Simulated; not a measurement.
# Bi2Se3: response to strain, part 2 of 2

Aim: deform Bi2Se3 (equal xx and yy strain of -2 %) and compute stress, forces and field gradients with LAPW, PAW and all-electron datasets made for the crystal.

DFT PBE; a database cell (COD). «Crystal datasets» are all-electron PAW datasets made for this crystal.

**5. All-electron PAW on datasets made for the crystal**

Contents of input.yaml:

```yaml
crystal:
  lattice:
    - [2.0300693109, 1.1720610631, 9.54533]
    - [-2.0300693109, 1.1720610631, 9.54533]
    - [0.0, -2.3441221262, 9.54533]
  atoms:
    - { symbol: Bi, position: [0.4008, 0.4008, 0.4008] }
    - { symbol: Bi, position: [0.5992, 0.5992, 0.5992] }
    - { symbol: Se, position: [0.0, 0.0, 0.0] }
    - { symbol: Se, position: [0.2117, 0.2117, 0.2117] }
    - { symbol: Se, position: [0.7883, 0.7883, 0.7883] }
kpoints:
  mp_grid: { grid: [6, 6, 6] }
scf:
  occupations: { method: fermi_dirac, width: 0.03 }
hamiltonian:
  xc: pbe
  pseudopotentials: { kind: all_electron, datasets: crystal }
output:
  forces: true
  stress: true
  eigenvalues: true
  efg: { contact_densities: true }
```

Started as:

```
$ dft run input.yaml --threads 2 --pin off --max-ram 6144MiB --backend cpu --events-out ev --progress --plain --runs-dir out
```

Output:

```text
basis.fft_grid_basis auto: the FFT boxes are laid along the combinations [[1, 0, -1], [0, 1, -1], [0, 0, 1]] of the cell's own vectors, 4.060, 4.060 and 9.829 Å long. The dense box has 24×24×50 points. Along the cell's own vectors, as sized, it would have 50×50×50, 4.34 times as many. Of the 12 symmetry operations that the crystal satisfies within crystal.symmetry.tolerance (time reversal apart; of a slab, those that keep its plane) the dense box along the cell's own vectors carries 12, and the one as laid loses 8 of those. basis.fft_grid_basis: typed keeps the cell's own vectors: state it where this run's energies or levels are differenced outside the engine with another run's, or held beside a run that keeps those vectors.
hamiltonian.pseudopotentials.datasets: crystal makes datasets for this crystal and solves the spheres of its atoms anew in each pass: cutoff 240.0 eV, the density's 960.0 eV; for an error of 0.50 meV an atom under PBE, 2.5 meV for the cell; an energy difference from a run of another recipe may be off by several times the error for the cell, under r2SCAN by more, where some 0.1 meV an atom stays at smaller errors; Se in spheres of 1.376 Å, 6 of its electrons in bands, 10 on its site; Bi in spheres of 1.376 Å, 15 of its electrons in bands; only band paths and densities of states list, in semicore columns, the levels of the semicore shells that are solved separately: 3d of Se
Bi: output.efg is read without spin–orbit coupling, which moves field gradients at and beside such atoms by some per cent and up to a factor of two; PAW files take it under magnetization.noncollinear and magnetization.spin_orbit
Engine: dft
Pseudopotentials: kind: all_electron
Pseudopotential: Bi, paw, valence charge 15, recommended cutoff 240 eV (normal), Koelling and Harmon's equation, gaussian nucleus
Pseudopotential: Se, paw, valence charge 16, recommended cutoff 240 eV (normal), Koelling and Harmon's equation, gaussian nucleus
Functional definition: PBE
  parameter kappa = 0.804
  parameter beta = 0.06672455060314922
  exchange = pbe_x(kappa = kappa, mu = beta*pi^2/3)
  correlation = pbe_c(beta = beta)
Crystal: 5 atoms, lattice volume = 136.271 Å³
Basis set: ecut = 240 eV, 1147 PW (Γ), FFT grids on a1−a3, a2−a3, a3, exchange–correlation on 48×48×100 points (8 copies of the dense FFT grid, shifted against one another)
Bands: 29, of which v1, the nominal top of the filled ones, is band 24 counted from 1 (23 counted from 0)
Symmetry: 12 space group operations
Space group: R-3m (ITA 166), of the structure as read, at distance tolerance 5.1e-5 Å
k-points: 32 of 216
Non-local potential: Bi, projectors of the file, l = 0: 1, l = 1: 1, l = 2: 2
Non-local potential: Se, projectors of the file, l = 0: 1, l = 1: 1
PAW form: soft (Blöchl's): semilocal exchange-correlation on the pseudo side does not see the compensation charge
PAW one-centre angular grid: Bi, 590 points (default); XC on its mesh's 1809 points in the sphere
PAW one-centre angular grid: Se, 110 points (default); XC on its mesh's 1903 points in the sphere
Initial density: superposition of atomic densities (neutral atoms: chi_scale 0, normalization atom)
Initial wavefunctions: pseudopotential atomic-orbital guess
Functional: x = pbe(κ = 0.804, μ = 0.2195149727645171), c = pbe(β = 0.06672455060314922)
iter 1 solved again at ethr=6.05e-3 eV; its pass at ethr=1.00e-1 eV (dr2=2.91e0 eV) is discarded
SCF iter   1: F=—  HF=-1369791.403030 eV  |F-HF|=—  |Δ(HF+E_count)|=         —  Δρ=3.07e-2  dr2=3.13e0  ethr=6.05e-3  ⟨swp⟩=3.5  Hψ=4637  notcnv=0
preconditioner: auto → Resta (q_TF=auto, 2.293 Å⁻¹)  ε∞=3.0  [insulator: Δε(μ)=0.663 eV  Ē_g=15.468 eV  σ=0.030 eV  W_gap=1.00  n_scr=30 (ndim 8)  ℏωp=22.0 eV  f_vac=0.000  D(μ)=0.00/eV (n_scr^D=0)  ε∞_Penn≈3.0]
SCF iter   2: F=—  HF=-1369790.746811 eV  |F-HF|=—  |Δ(HF+E_count)|=   6.56e-1  Δρ=1.20e-2  dr2=4.91e-1  ethr=6.05e-3  ⟨swp⟩=3.0  Hψ=2199  notcnv=0
SCF iter   3: F=—  HF=-1369790.699410 eV  |F-HF|=—  |Δ(HF+E_count)|=   4.74e-2  Δρ=7.30e-3  dr2=1.99e-1  ethr=1.02e-3  ⟨swp⟩=3.6  Hψ=2586  notcnv=0  defer=2
iter 4 solved again at ethr=3.42e-5 eV; its pass at ethr=4.14e-4 eV (dr2=1.64e-2 eV) is discarded
SCF iter   4: F=—  HF=-1369790.685305 eV  |F-HF|=—  |Δ(HF+E_count)|=   1.41e-2  Δρ=2.92e-3  dr2=1.70e-2  ethr=3.42e-5  ⟨swp⟩=2.1  Hψ=3821  notcnv=0  defer=1
SCF iter   5: F=—  HF=-1369790.685765 eV  |F-HF|=—  |Δ(HF+E_count)|=   4.60e-4  Δρ=1.29e-3  dr2=2.91e-3  ethr=3.42e-5  ⟨swp⟩=2.1  Hψ=1731  notcnv=0  defer=1
SCF iter   6: F=—  HF=-1369790.686627 eV  |F-HF|=—  |Δ(HF+E_count)|=   8.62e-4  Δρ=2.36e-4  dr2=3.02e-4  ethr=6.07e-6  ⟨swp⟩=3.2  Hψ=2391  notcnv=0  defer=1
SCF iter   7: F=—  HF=-1369790.686656 eV  |F-HF|=—  |Δ(HF+E_count)|=   2.89e-5  Δρ=5.21e-5  dr2=5.72e-6  ethr=6.29e-7  ⟨swp⟩=3.1  Hψ=1827  notcnv=0  defer=1
SCF iter   8: F=—  HF=-1369790.686662 eV  |F-HF|=—  |Δ(HF+E_count)|=   5.69e-6  Δρ=2.52e-5  dr2=3.08e-6  ethr=1.19e-8  ⟨swp⟩=4.0  Hψ=2099  notcnv=0
SCF iter   9: F=—  HF=-1369790.686663 eV  |F-HF|=—  |Δ(HF+E_count)|=   9.81e-7  Δρ=7.92e-6  dr2=1.45e-7  ethr=6.42e-9  ⟨swp⟩=3.1  Hψ=1979  notcnv=0
SCF iter  10: F=-1369790.686663 eV  HF=-1369790.686663 eV  |F-HF|=3.56e-8  |Δ(HF+E_count)|=   1.93e-8  Δρ=2.87e-6  dr2=4.56e-8  ethr=3.03e-10  ⟨swp⟩=3.1  Hψ=2031  notcnv=0
SCF 1 converged in 10 iterations: F = -1369790.686661 eV  dr2 = 4.56e-8
  Residual-converged pass: ⟨swp⟩=3.9  Hψ=2197  notcnv=0  max |occ|·‖R‖ = 6.3e-6 eV (tolerance 6.7e-6 eV)  dr2=4.78e-8  dr2_onsite=5.25e-9  max |Δocc| = 4.4e-11
SCF converged after 10 iterations
Free energy (F): -1369790.686661 eV
Harris-Foulkes:  -1369790.686662 eV  (|F-HF|=3.56e-8)
Internal energy: -1369790.686618 eV  (E = F + TS)
E sigma→0 (E₀):  -1369790.686640 eV
Entropy (-TS):   -0.000043 eV (-0.009 meV/atom)
Past the cutoff: the bands carry plane waves up to 1.75 times it, of which those up to 1.5 times it add -0.000331 eV an atom, each by itself; the spheres take 0.000500 eV an atom off the energy for waves past 1.75 times it
By the cutoff:   a pressure is off by up to 0.008 GPa (1.2 times the spheres' own share and the shells' term, over an atom's volume, and 0.004 GPa: a bound that held against runs at twice the plane waves)
Past the cutoffs: a stress includes 0.0025 GPa for waves and charges beyond them, in addition to the slope of what the spheres take
In the spheres:  the bands' charges fall short by 6.6e-7 e at most (sound up to 1e-3), those of shells solved beside the bands by 1.7e-8 e (sound up to 5e-4)
Fermi energy:    12.120429 eV
--- Per-component energies (eV) ---
  The terms above E_closure are by the made datasets' own strengths, without shells solved beside the bands.
--- Forces (eV/Å), atoms counted from 1 ---
  atom   1  Bi     0.00000000    -0.00000000    -0.33769594
  atom   2  Bi    -0.00000000     0.00000000     0.33769594
  atom   3  Se     0.00000000     0.00000000    -0.00000000
  atom   4  Se     0.00000000    -0.00000000    -0.47241725
  atom   5  Se    -0.00000000     0.00000000     0.47241725
  max |Σ_I F_I| component: 2.22e-16 eV/Å
--- Stress (GPa, compression-positive) ---
        5.795755       0.000000      -0.000000
        0.000000       5.795755       0.000000
       -0.000000       0.000000       4.985979
  P = ⅓ Tr σ = 5.5258 GPa (55.258 kbar)
  It holds what live shells' own plane waves past their cutoff add
--- PAW observables at the nuclei: V_zz in 10²¹ V/m², potentials from the cell's mean, atoms counted from 1 ---
  atom   1  Bi V_zz =    +0.459022   η = 0.0000   by run symmetry: allowed
            electrostatic potential = -17828.865190 V   contact ρ = 17894189.281251 e/Å³
  atom   2  Bi V_zz =    +0.459022   η = 0.0000   by run symmetry: allowed
            electrostatic potential = -17828.865190 V   contact ρ = 17894189.281251 e/Å³
  atom   3  Se V_zz =    +9.072280   η = 0.0000   by run symmetry: allowed
            electrostatic potential = -4712.959789 V   contact ρ = 262957.263766 e/Å³
  atom   4  Se V_zz =    -0.866778   η = 0.0000   by run symmetry: allowed
            electrostatic potential = -4712.790685 V   contact ρ = 262964.234947 e/Å³
  atom   5  Se V_zz =    -0.866778   η = 0.0000   by run symmetry: allowed
            electrostatic potential = -4712.790685 V   contact ρ = 262964.234947 e/Å³
--- Band table (eV; the first three rows and the last of 32) ---
  k-point 0: bands = ["-11.2550", "-11.2550", "-11.2529", "-11.2529", "-11.2363", "-11.2333", "-11.2244", "-11.2244", "-11.2216", "-11.2216", "-2.8483", "-2.1095", "-1.1533", "2.3308", "3.1745", "9.6277", "9.6729", "10.0042", "10.0042", "10.0066", "10.0066", "10.6835", "10.6835", "11.9943", "12.2468", "13.3970"]
  k-point 1: bands = ["-11.2601", "-11.2571", "-11.2474", "-11.2453", "-11.2324", "-11.2292", "-11.2279", "-11.2250", "-11.2249", "-11.2214", "-2.5794", "-1.8771", "-0.9899", "2.1715", "2.8945", "8.3843", "8.4816", "9.1148", "9.3032", "9.8916", "10.5712", "10.5992", "10.7759", "11.2366", "13.3653", "13.7509"]
  k-point 2: bands = ["-11.2729", "-11.2679", "-11.2390", "-11.2374", "-11.2342", "-11.2342", "-11.2201", "-11.2187", "-11.2177", "-11.2152", "-1.8236", "-1.2982", "-0.6496", "1.5229", "2.1480", "6.8431", "7.9121", "8.3085", "8.7009", "9.0915", "9.4207", "10.3083", "10.6223", "11.3441", "12.9541", "14.0304"]
  k-point 31: bands = ["-11.2550", "-11.2550", "-11.2529", "-11.2529", "-11.2361", "-11.2335", "-11.2244", "-11.2244", "-11.2215", "-11.2215", "-2.6839", "-2.4472", "-0.8533", "1.8342", "3.6257", "8.9510", "9.8834", "9.8834", "10.2489", "10.2489", "10.4551", "10.5196", "10.5196", "11.4817", "12.6332", "13.7021"]
```

Wall time 10 s (2 threads of Arm Neoverse V2, shared host); peak memory 0.71 GiB.

This run gives: pressure 5.53 GPa; gap on the k mesh 0.25 eV; largest force 0.472 eV/Å; Vzz Bi1 0.46 (η = 0.00), Se3 9.07 (η = 0.00), Se4 -0.87 (η = 0.00) (10²¹ V/m²).

**6. Side by side**

Stress (GPa, compression positive):

```csv
method,xx,yy,zz,yz,xz,xy
LAPW,5.80,5.80,4.99,0.00,0.00,0.00
PAW,5.79,5.79,4.98,0.00,0.00,0.00
crystal datasets,5.80,5.80,4.99,0.00,0.00,0.00
```

Forces (eV/Å):

```csv
atom,LAPW x,LAPW y,LAPW z,PAW x,PAW y,PAW z,crystal datasets x,crystal datasets y,crystal datasets z
Bi1,0.000,0.000,-0.337,0.000,0.000,-0.337,0.000,0.000,-0.338
Bi2,0.000,0.000,0.337,0.000,0.000,0.337,0.000,0.000,0.338
Se3,0.000,0.000,0.000,0.000,0.000,0.000,0.000,0.000,0.000
Se4,0.000,0.000,-0.472,0.000,0.000,-0.471,0.000,0.000,-0.472
Se5,0.000,0.000,0.472,0.000,0.000,0.471,0.000,0.000,0.472
```

```
          method  pressure (GPa)  gap on the k mesh (eV)  largest force (eV/Å)  Vzz Bi1 (10²¹ V/m²)  Vzz Se3 (10²¹ V/m²)  Vzz Se4 (10²¹ V/m²)  SCF cycles, all passes
            LAPW            5.53                    0.25                 0.472                    –                    –                    –                      10
             PAW            5.52                    0.25                 0.471                 0.48                 8.99                -0.84                       7
crystal datasets            5.53                    0.25                 0.472                 0.46                 9.07                -0.87                      10
```

**7. Results**

The summary covers parts 1 to 2.

| quantity | value |
| --- | --- |
| pressure | LAPW 5.53, PAW 5.52, crystal datasets 5.53 GPa |
| largest shear or deviatoric stress (LAPW) | 0.54 GPa |

**Reading.** The largest part of the stress beyond the pressure is 0.54 GPa in size, in the zz component; the atoms are carried along and not relaxed. No run of the undeformed cell stands beside it, so the pressure holds what the given cell had before the change. PAW: stress within 0.01 GPa of LAPW, forces within 1 meV/Å. Crystal datasets: stress within 0.01 GPa of LAPW, forces within 1 meV/Å. Spin-orbit coupling is left out, though the cell holds Bi; in elements this heavy it can shift bands and gaps by tenths of an eV.
